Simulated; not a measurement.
# KErTe2: band structure with PBEsol

KErTe2:

```
Er Te K
1.0
     2.20500    1.27306    8.09000
    -2.20500    1.27306    8.09000
     0.00000   -2.54611    8.09000
Er Te K
1 2 1
Direct
  0.00000 0.00000 0.00000
  0.73647 0.73647 0.73647
  0.26353 0.26353 0.26353
  0.50000 0.50000 0.50000
```

```json
{
 "Program": "unnamed code",
 "Task": "band structure",
 "Functional": "PBEsol",
 "Potentials or basis": "built-in PAW",
 "Cutoff": "420 eV (not typed: the program's choice for these potentials)",
 "k mesh": "7 × 7 × 7",
 "Occupations": "fermi-dirac, width 0.05 eV",
 "Spin": "collinear spin, ferromagnetic start",
 "Starting moments": "[3.0, 0.0, 0.0, 0.0] μB",
 "Path": "[[\"G\", \"L\", \"B1\"], [\"B\", \"Z\", \"G\", \"X\"], [\"Q\", \"F\", \"P1\", \"Z\"], [\"L\", \"P\"]]",
 "Points for each segment of the path": "14"
}
```

| Item | Value |
| --- | --- |
| Pressure | 0.2 GPa |
| Band gap on the k mesh | none (metal or under the smearing width) |
| Net moment | 2.76 μB per cell |
| Absolute moment | 2.76 μB per cell |
| Site moments | Er +2.65; Te +0.02; K +0.00 μB |

Stress tensor (GPa, compression positive):
```
 0.14  0.08 -0.07
 0.08  0.05 -0.04
-0.07 -0.04  0.29
```

Levels at the corners of the path, in eV from the Fermi level:
Spin up:
```
point  band 29  band 30  band 31  band 32  band 33  band 34  band 35  band 36  band 37  band 38
    Γ    -1.20    -1.20    -0.09     0.37     0.38     2.79     3.02     3.02     3.15     4.38
    L    -2.09    -1.44    -1.16    -1.13    -0.70     2.15     4.00     4.13     4.55     5.32
   B1    -2.09    -2.04    -1.41    -1.17    -1.15     3.05     3.66     4.09     4.94     5.22
    B    -2.10    -2.05    -1.42    -1.17    -1.14     3.05     3.67     4.09     4.93     5.22
    Z    -1.16    -1.14    -1.14     0.22     0.24     2.99     3.07     3.07     4.04     4.94
    Γ    -1.20    -1.20    -0.09     0.37     0.38     2.79     3.02     3.02     3.15     4.38
    X    -2.08    -2.07    -1.41    -1.19    -1.15     3.07     3.84     3.93     4.92     5.24
    Q    -2.08    -2.07    -1.41    -1.19    -1.15     3.07     3.84     3.93     4.92     5.24
    F    -2.10    -1.36    -1.17    -0.85    -0.61     1.75     3.59     4.09     4.52     4.80
   P1    -2.10    -1.39    -1.17    -0.89    -0.62     1.83     3.71     4.12     4.52     4.91
    Z    -1.16    -1.14    -1.14     0.22     0.24     2.99     3.07     3.07     4.04     4.94
    L    -2.09    -1.44    -1.16    -1.13    -0.70     2.15     4.00     4.13     4.55     5.32
    P    -2.09    -1.39    -1.17    -0.87    -0.64     1.83     3.72     4.12     4.51     4.91
```
Spin down:
```csv
point,band 28,band 29,band 30,band 31,band 32,band 33
Γ,-0.36,-0.17,-0.01,0.49,0.66,0.74
L,-0.69,-0.60,-0.55,0.10,0.13,0.26
B1,-0.69,-0.67,-0.66,0.11,0.12,0.16
B,-0.69,-0.67,-0.63,0.11,0.13,0.15
Z,-0.64,-0.21,-0.05,0.24,0.53,0.64
Γ,-0.36,-0.17,-0.01,0.49,0.66,0.74
X,-0.69,-0.67,-0.65,0.11,0.13,0.15
Q,-0.69,-0.67,-0.65,0.11,0.13,0.15
F,-0.71,-0.62,-0.31,0.12,0.13,0.22
P1,-0.71,-0.64,-0.32,0.12,0.13,0.21
Z,-0.64,-0.21,-0.05,0.24,0.53,0.64
L,-0.69,-0.60,-0.55,0.10,0.13,0.26
P,-0.69,-0.58,-0.45,0.10,0.13,0.27
```

Run time: 2.4 min on 2 threads of Intel(R) Xeon(R) Platinum 8488C (Sapphire Rapids), with other jobs on the host, peak memory 1.3 GiB.

Caveat: the magnetic or orbital state may not be the lowest; spin-orbit coupling is left out, which moves the levels of the heavy elements; without U or exact exchange the f levels are misplaced, which can shift volumes; the PAW data sets come from PBE, with cores solved anew for the run's functional, which leaves a small shift of forces and pressure. The state reached can hang on the start; a lower one may exist.
